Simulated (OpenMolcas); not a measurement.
**Au⁶⁺ among point charges: CASSCF and CASPT2 levels and susceptibility**

How does a field of 4 point charges split the states of Au⁶⁺, and what χT follows?

The numbers are computed with OpenMolcas 26.06 (state-averaged CASSCF and CASPT2, spin-orbit coupling by RASSI with atomic mean-field integrals), except any that are marked as measured or tabulated.

## (1) The atom as given

```
Species                           : Au⁶⁺ (gold, Z = 79, 73 electrons)
Basis                             : ANO-RCC-VDZP [7s6p4d2f], 59 functions
Scalar Hamiltonian                : DKH2, point nucleus
Inactive shells                   : 1s 2s 2p 3s 3p 3d 4s 4p 4d 4f 5s 5p
Active space                      : 5 electrons in 5 orbitals (5d)
Some configurations of this space : 5d⁵
Orbitals                          : optimised for each spin and parity, averaged over all roots
```

The outer shells:

5d5
```
5d [↑ ][↑ ][↑ ][↑ ][↑ ]
```

The ion sits among 4 point charges of -1.5 e arranged as a square (D4h), 1.92 Å from the ion.

Each step is its own input file, run in one work folder so that later steps find the files of earlier ones. Labels, J, g values, rates, χT and fits are worked out afterwards by a script from the matrices that RASSI stores. The input lists half of the charges; inversion (Group=XYZ) makes the rest.

## (2) Basis and integrals

File a.inp:

```
&GATEWAY
Coord
1

Au 0.0 0.0 0.0
Basis=ANO-RCC-VDZP
Group=XYZ
NoMove
AngMom=0.0 0.0 0.0
AMFI
XField
2 Angstrom 0
1.920000 0.000000 0.000000 -1.500000
0.000000 1.920000 0.000000 -1.500000
&SEWARD
```

On the command line:

```sh
> OMP_NUM_THREADS=1 MOLCAS_MEM=1689 MOLCAS_PROJECT=a pymolcas a.inp > a.log
```

What it wrote:

```text
Basis set label: AU.ANO-RCC...7S6P4D2F.

      Electronic valence basis set:
      ------------------
      Associated Effective Charge  79.000000 au
      Associated Actual Charge     79.000000 au
      Nuclear Model: Point charge

      Shell  nPrim  nBasis  Cartesian Spherical Contaminant
         s      24       7        X
         p      21       6        X
         d      15       4                 X
         f      11       2                 X
                  Relativistic Douglas-Kroll-Hess integrals:
                    - DKH order of Hamiltonian: 2
                    - DKH order of Properties : 0
                  Atomic mean-field integrals
```

## (3) Reference wave functions, sextets of even parity, 1 root

File a.inp:

```
&RASSCF
FileOrb=start.orb
Symmetry=1
Spin=6
nActEl=5 0 0
Inactive=15 19
Ras2=5 0
CIRoot=1 1 1
SDav=1
CIMx=300
Iter=120 100
PrWF=0.3
OrbListing=Nothing
MaxOrb=0
>>> COPY $Project.JobIph JOB001
```

start.orb holds the contracted functions of the basis, ordered by shell, or the orbitals of the step before.

What it wrote:

```text
Wave function specifications:
      -----------------------------

      Number of closed shell electrons          68
      Number of electrons in active shells       5
      Max number of holes in RAS1 space          0
      Max nr of electrons in RAS3 space          0
      Number of inactive orbitals               34
      Number of active orbitals                  5
      Number of secondary orbitals              20
      Spin quantum number                      2.5
      State symmetry                             1
Orbital specifications:
      -----------------------

      Symmetry species                           1   2
                                                ag  au
      Frozen orbitals                            0   0
      Inactive orbitals                         15  19
      Active orbitals                            5   0
      RAS1 orbitals                              0   0
      RAS2 orbitals                              5   0
      RAS3 orbitals                              0   0
      Secondary orbitals                         7  13
      Deleted orbitals                           0   0
      Number of basis functions                 27  32
      Number of CSFs                             1
      Number of root(s) required                 1
      Iter CI   SX   CI       RASSCF       Energy    max ROT     max BLB   max BLB  Level Ln srch  Step   QN
          iter iter root      energy       change     param      element    value   shift minimum  type update
 Nr of preliminary CI iterations:   1
      Total energies have been shifted. Add               -18000.00 au
        1   1    8    1  -993.87199347    0.00E+00   2.44E-01*  20  27 1  7.13E-01*  0.00   0.00    SX    NO
        2   1    7    1  -994.84298075   -9.71E-01*  3.94E-02   13  29 2 -1.28E-01*  0.00   0.00    SX    NO
        3   1    6    1  -994.87208964   -2.91E-02*  1.95E-03    9  25 2  1.25E-02*  0.00   0.00    SX    NO
        4   1    6    1  -994.87218293   -9.33E-05*  3.00E-04   19  25 2  2.10E-03*  0.00   0.00    SX    NO
        5   1    5    1  -994.87218528   -2.35E-06*  8.72E-05   13  29 2  3.95E-04*  0.00   0.80    QN   YES
        6   1    4    1  -994.87218548   -2.01E-07* -3.83E-06   19  22 2 -2.79E-05   0.00   1.02    QN   YES
        7   1    2    1  -994.87218548   -3.13E-10  -4.31E-07   19  22 2 -2.93E-06   0.00   1.08    QN   YES
      Convergence after  7 iterations
        8   1    2    1  -994.87218548    2.18E-11  -4.31E-07   18  21 1 -8.20E-08   0.00   1.08    QN   YES
      Natural orbitals and occupation numbers for root  1
      sym 1:   1.000000   1.000000   1.000000   1.000000   1.000000
::    RASSCF root number  1 Total energy: -18994.87218548
```

## (4) Reference wave functions, quartets of even parity, 24 roots

File a.inp:

```
&RASSCF
FileOrb=start.orb
Symmetry=1
Spin=4
nActEl=5 0 0
Inactive=15 19
Ras2=5 0
CIRoot=24 24 1
SDav=24
CIMx=300
Iter=120 100
PrWF=0.3
OrbListing=Nothing
MaxOrb=0
>>> COPY $Project.JobIph JOB002
```

On the command line:

```sh
> OMP_NUM_THREADS=1 MOLCAS_MEM=1689 MOLCAS_PROJECT=a pymolcas a.inp > a.log
```

What it wrote, cut to the lines that bear on the results:

```text
[...]
      Number of active orbitals                  5
[...]
      Spin quantum number                      1.5
[...]
      Active orbitals                            5   0
[...]
      Number of CSFs                            24
      Number of root(s) required                24
[...]
      Convergence after  7 iterations
[...]
      Natural orbitals and occupation numbers for root  1
      sym 1:   1.006595   1.835862   0.998056   1.001299   0.158187
      Natural orbitals and occupation numbers for root  2
      sym 1:   0.998056   1.001299   1.006595   1.835862   0.158187
      Natural orbitals and occupation numbers for root  3
      sym 1:   1.000000   1.000000   1.793292   1.000000   0.206708
::    RASSCF root number  1 Total energy: -18994.75704153
::    RASSCF root number  2 Total energy: -18994.75704153
::    RASSCF root number  3 Total energy: -18994.75666975
[...]
::    RASSCF root number 21 Total energy: -18994.60301712
::    RASSCF root number 22 Total energy: -18994.59745795
::    RASSCF root number 23 Total energy: -18994.59745795
::    RASSCF root number 24 Total energy: -18994.58230238
```

## (5) CASSCF: doublets of even parity, 75 roots

File a.inp:

```
&RASSCF
FileOrb=start.orb
Symmetry=1
Spin=2
nActEl=5 0 0
Inactive=15 19
Ras2=5 0
CIRoot=75 75 1
SDav=75
CIMx=300
Iter=120 100
PrWF=0.3
OrbListing=Nothing
MaxOrb=0
>>> COPY $Project.JobIph JOB003
```

What it wrote, cut to the lines that bear on the results:

```text
[...]
      Number of active orbitals                  5
[...]
      Spin quantum number                      0.5
[...]
      Active orbitals                            5   0
[...]
      Number of CSFs                            75
      Number of root(s) required                75
[...]
      Convergence after  6 iterations
[...]
      Natural orbitals and occupation numbers for root  1
      sym 1:   0.502076   1.055016   1.625870   1.625870   0.191167
      Natural orbitals and occupation numbers for root  2
      sym 1:   0.933310   1.060258   1.720277   1.076251   0.209903
      Natural orbitals and occupation numbers for root  3
      sym 1:   0.933310   1.720277   1.076251   1.060258   0.209903
::    RASSCF root number  1 Total energy: -18994.68775286
::    RASSCF root number  2 Total energy: -18994.68679602
::    RASSCF root number  3 Total energy: -18994.68679602
[...]
::    RASSCF root number 27 Total energy: -18994.64252511
::    RASSCF root number 28 Total energy: -18994.63687104
::    RASSCF root number 29 Total energy: -18994.63687104
::    RASSCF root number 30 Total energy: -18994.63277679
```

## (6) RASSI: spin-orbit coupling between the states

File a.inp:

```
&RASSI
NrOfJobIphs=3 1 24 75
1
1 2 3 4 5 6 7 8 9 10 11 12 13 14 15 16 17 18 19 20 21 22 23 24
1 2 3 4 5 6 7 8 9 10 11 12 13 14 15 16 17 18 19 20 21 22 23 24 25 26 27
28 29 30 31 32 33 34 35 36 37 38 39 40 41 42 43 44 45 46 47 48 49 50 51
52 53 54 55 56 57 58 59 60 61 62 63 64 65 66 67 68 69 70 71 72 73 74 75
IphNames
JOB001
JOB002
JOB003
EJob
SpinOrbit
DIPRint=1.0
SOCoupling=1000.0
Subsets=2
Property=9
'ANGMOM' 1 'ANGMOM' 2 'ANGMOM' 3 'MLTPL  1' 1 'MLTPL  1' 2 'MLTPL  1' 3
'AMFI' 1 'AMFI' 2 'AMFI' 3
SOProperty=3
'ANGMOM' 1 'ANGMOM' 2 'ANGMOM' 3
```

On the command line:

```sh
> OMP_NUM_THREADS=1 MOLCAS_MEM=1689 MOLCAS_PROJECT=a pymolcas a.inp > a.log
```

What it wrote:

```text
SPIN-FREE ENERGIES:
  (Shifted by EMIN (a.u.) =     -18994.8721854787)

 SF State       Relative EMIN(au)   Rel lowest level(eV)    D:o, cm**(-1)      L_eff

     1             0.0000000000        0.0000000000              0.0000         0.0
     2             0.1151439463        3.1332263979          25271.1752         3.4
     3             0.1151439463        3.1332263979          25271.1752         3.4
     4             0.1155157262        3.1433430427          25352.7714         3.5
     5             0.1310888342        3.5671089013          28770.6736         3.7
     6             0.1335221241        3.6333220910          29304.7190         3.5
     7             0.1347543410        3.6668524203          29575.1593         3.1
     8             0.1347543410        3.6668524203          29575.1593         3.1
     9             0.1454369665        3.9575414709          31919.7246         4.0
    10             0.1462085983        3.9785386404          32089.0782         4.0
    11             0.1471388346        4.0038516609          32293.2415         3.4
    12             0.1471388346        4.0038516609          32293.2415         3.4
    13             0.1644240970        4.4742076109          36086.9181         2.8
    14             0.1677556681        4.5648642801          36818.1134         2.5
    15             0.1765960764        4.8054240455          38758.3588         2.0
    16             0.1819324743        4.9506348284          39929.5627         2.0
    26             0.1844326203        5.0186672670          40478.2813         5.5
    27             0.1853894568        5.0447041158          40688.2827         5.5
    28             0.1853894568        5.0447041158          40688.2827         5.5
    29             0.1872714075        5.0959146035          41101.3231         5.5
    30             0.1904084121        5.1812768457          41789.8161         5.5
    31             0.1945368712        5.2936179401          42695.9081         5.5
    32             0.1945368712        5.2936179401          42695.9081         5.5
    17             0.1962116538        5.3391910978          43063.4804         1.8
    18             0.1962116538        5.3391910978          43063.4804         1.8
    33             0.1962461989        5.3401311174          43071.0622         5.6
    34             0.1965981087        5.3497070715          43148.2974         5.4
    35             0.2010608855        5.4711454154          44127.7637         4.9
    36             0.2020633723        5.4984244693          44347.7841         5.4
    37             0.2020633723        5.4984244693          44347.7841         5.4
    38             0.2040118819        5.5514461181          44775.4326         5.8
    39             0.2064556389        5.6179441333          45311.7752         3.8
    40             0.2064556389        5.6179441333          45311.7752         3.8
    41             0.2120250937        5.7694967188          46534.1293         4.4
    42             0.2124883974        5.7821038542          46635.8127         3.9
    43             0.2124883974        5.7821038542          46635.8127         3.9
    44             0.2129212290        5.7938818036          46730.8083         3.9
    45             0.2138036323        5.8178932190          46924.4734         4.3
    46             0.2190103684        5.9595757270          48067.2199         3.7
    47             0.2244388723        6.1072928425          49258.6388         4.2
Eigenvalues of complex Hamiltonian:
   -----------------------------------
  (Shifted by EMIN (a.u.) =     -18994.8721854787)

 SO State       Relative EMIN(au)   Rel lowest level(eV)    D:o, cm**(-1)     J-value

     1            -0.0383741795        0.0000000000              0.0000         2.5
     2            -0.0383741795        0.0000000000              0.0000         2.5
     3            -0.0360764296        0.0625249621            504.2978         2.1
     4            -0.0360764296        0.0625249621            504.2978         2.1
     5            -0.0323986395        0.1626027268           1311.4794         1.2
     6            -0.0323986395        0.1626027268           1311.4794         1.2
     7             0.0377520265        2.0714995946          16707.7710         2.6
     8             0.0377520265        2.0714995946          16707.7710         2.6
     9             0.0477497861        2.3435524942          18902.0256         2.4
    10             0.0477497861        2.3435524942          18902.0256         2.4
    11             0.0622262994        2.7374784897          22079.2530         2.8
    12             0.0622262994        2.7374784897          22079.2530         2.8
    13             0.0728990214        3.0278980486          24421.6447         3.5
    14             0.0728990214        3.0278980486          24421.6447         3.5
    15             0.0780740646        3.1687181485          25557.4355         2.7
    16             0.0780740646        3.1687181485          25557.4355         2.7
    17             0.0838919331        3.3270304164          26834.3100         2.6
    18             0.0838919331        3.3270304164          26834.3100         2.6
    19             0.0851723000        3.3618709736          27115.3180         3.5
    20             0.0851723000        3.3618709736          27115.3180         3.5
    21             0.0944509601        3.6143561777          29151.7486         3.3
    22             0.0944509601        3.6143561777          29151.7486         3.3
    23             0.0993486415        3.7476288784          30226.6654         3.3
    24             0.0993486415        3.7476288784          30226.6654         3.3
    25             0.0995392561        3.7528157662          30268.5005         2.8
    26             0.0995392561        3.7528157662          30268.5005         2.8
    27             0.1013585113        3.8023202205          30667.7808         3.5
    28             0.1013585113        3.8023202205          30667.7808         3.5
    29             0.1053030377        3.9096562526          31533.5043         3.9
    30             0.1053030377        3.9096562526          31533.5043         3.9
    31             0.1061875004        3.9337237091          31727.6214         3.6
    32             0.1061875004        3.9337237091          31727.6214         3.6
    33             0.1090834511        4.0125265412          32363.2091         3.8
    34             0.1090834511        4.0125265412          32363.2091         3.8
    35             0.1104864761        4.0507047970          32671.1375         3.2
    36             0.1104864761        4.0507047970          32671.1375         3.2
    37             0.1145412083        4.1610396820          33561.0484         3.4
    38             0.1145412083        4.1610396820          33561.0484         3.4
    39             0.1164139119        4.2119985434          33972.0593         2.7
    40             0.1164139119        4.2119985434          33972.0593         2.7
    41             0.1195379067        4.2970067719          34657.6969         4.0
Weights of the five most important spin-orbit-free states for each spin-orbit state.

 SO State  Total energy (au)           Spin-free states, spin, and weights
 -------------------------------------------------------------------------------------------------------
    1        -0.038374       1 2.5  0.7219   16 1.5  0.0726    6 1.5  0.0360    7 1.5  0.0210    8 1.5  0.0210
    2        -0.038374       1 2.5  0.7219   16 1.5  0.0726    6 1.5  0.0360    7 1.5  0.0210    8 1.5  0.0210
    3        -0.036076       1 2.5  0.7604   16 1.5  0.0459    6 1.5  0.0270   17 1.5  0.0201   18 1.5  0.0201
    4        -0.036076       1 2.5  0.7604   16 1.5  0.0459    6 1.5  0.0270   17 1.5  0.0201   18 1.5  0.0201
    5        -0.032399       1 2.5  0.8165   17 1.5  0.0410   18 1.5  0.0410    7 1.5  0.0136    8 1.5  0.0136
    6        -0.032399       1 2.5  0.8165   17 1.5  0.0410   18 1.5  0.0410    7 1.5  0.0136    8 1.5  0.0136
    7         0.037752       4 1.5  0.1555    1 2.5  0.1407    5 1.5  0.0830   44 0.5  0.0457   46 0.5  0.0443
    8         0.037752       4 1.5  0.1555    1 2.5  0.1407    5 1.5  0.0830   44 0.5  0.0457   46 0.5  0.0443
    9         0.047750       3 1.5  0.1553    2 1.5  0.1553    1 2.5  0.0985   13 1.5  0.0628   35 0.5  0.0530
   10         0.047750       3 1.5  0.1553    2 1.5  0.1553    1 2.5  0.0985   13 1.5  0.0628   35 0.5  0.0530
   11         0.062226       4 1.5  0.1746    2 1.5  0.1625    3 1.5  0.1625    7 1.5  0.1306    8 1.5  0.1306
   12         0.062226       4 1.5  0.1746    2 1.5  0.1625    3 1.5  0.1625    7 1.5  0.1306    8 1.5  0.1306
```

These steps: 49 s of run time, 1 thread, shared host.

Spin-free states, with their symmetry labels:

```csv
state,degeneracy,E (cm-1),free-ion L (%)
6A1,1,0,S (100)
4E,2,25271,G (62)
4B1,1,25353,G (59)
4B2,1,28771,G (77)
4A2,1,29305,G (77)
4E,2,29575,G (52)
4A1,1,31920,G (100)
4A1,1,32089,G (100)
4E,2,32293,G (67)
4B1,1,36087,D (63)
4B2,1,36818,D (75)
4A1,1,38758,D (100)
4A2,1,39930,P (77)
2B2,1,40478,I (67)
2E,2,40688,I (67)
2A1,1,41101,I (69)
2A2,1,41790,I (64)
2E,2,42696,I (76)
4E,2,43063,P (53)
2B1,1,43071,I (80)
2A1,1,43148,I (67)
2B2,1,44128,I (58)
2E,2,44348,I (75)
2B1,1,44775,I (84)
```

With spin-orbit coupling:

| E (cm-1) | Degeneracy | Label | 2S+1 | g |
| --- | --- | --- | --- | --- |
| 0.0 | 2 | E1/2 | 6 | 1.86 5.59 5.59 |
| 504.3 | 2 | E3/2 | 6 | 1.09 1.09 5.38 |
| 1311 | 2 | E3/2 | 6 | 1.11 1.11 9.32 |
| 16708 | 2 | E1/2 | 4 | 0.75 3.56 3.56 |
| 18902 | 2 | E3/2 | 4 | 1.58 1.58 1.72 |
| 22079 | 2 | E1/2 | 4 | 1.65 3.79 3.79 |
| 24422 | 2 | E3/2 | 4 | 0.97 4.01 4.01 |
| 25557 | 2 | E3/2 | 4 | 1.87 2.56 2.56 |
| 26834 | 2 | E3/2 | 4 | 2.37 2.66 2.66 |
| 27115 | 2 | E1/2 | 4 | 0.74 0.74 6.09 |
| 29152 | 2 | E1/2 | 4 | 0.06 1.15 1.15 |
| 30227 | 2 | E1/2 | 4 | 0.73 0.73 9.78 |
| 30269 | 2 | E3/2 | 4 | 0.62 0.62 3.79 |
| 30668 | 2 | E3/2 | 4 | 1.60 1.60 5.06 |
| 31534 | 2 | E3/2 | 4 | 1.72 1.72 4.13 |
| 31728 | 2 | E1/2 | 4 | 0.22 1.87 1.87 |
| 32363 | 2 | E1/2 | 4 | 1.67 2.79 2.79 |
| 32671 | 2 | E1/2 | 4 | 1.16 1.86 1.86 |
| 33561 | 2 | E1/2 | 4 | 0.19 3.47 3.47 |
| 33972 | 2 | E3/2 | 4 | 0.40 0.40 9.20 |
| 34658 | 2 | E3/2 | 4 | 0.61 0.61 5.05 |
| 35208 | 2 | E1/2 | 4 | 1.73 1.73 5.12 |
| 35855 | 2 | E3/2 | 4 | 1.77 1.77 6.80 |
| 36827 | 2 | E1/2 | 4 | 0.92 1.49 1.49 |

The table of states holds 24 of 76 computed; the rest, higher up, is left out. Principal g values are given for doublets only; a zero marks a field direction without first-order Zeeman splitting.

Powder χT (cm³ K/mol): 2.07 at 2 K, 2.08 at 5 K, 2.11 at 10 K, 2.15 at 20 K, 2.30 at 50 K, 2.54 at 100 K, 2.76 at 150 K, 2.95 at 200 K, 3.10 at 250 K, 3.22 at 300 K.

Orbitals of the lowest block (energies include the constant potential of the surroundings):

```csv
shell,space,energy (hartree),mean occupation,⟨r²⟩ (bohr²)
1s,inactive,-2977.6136,2.000,0.000362
2s,inactive,-532.7341,2.000,0.00591
2p,inactive,-463.2482,6.000,0.00497
3s,inactive,-129.5178,2.000,0.0385
3p,inactive,-108.8880,6.000,0.0394
3d,inactive,-85.6746,10.000,0.0329
4s,inactive,-30.7269,2.000,0.187
4p,inactive,-23.8030,6.000,0.212
4d,inactive,-15.0829,10.000,0.242
4f,inactive,-5.4217,14.000,0.293
5s,inactive,-6.2020,2.000,0.974
5p,inactive,-4.1809,6.000,1.22
5d,RAS2,,5.000,1.91
```

(Continued in part 2 of 2.)

Of two timed runs behind this, the shorter took 13 s of wall time and the longer 49 s, on one thread (processor not recorded).
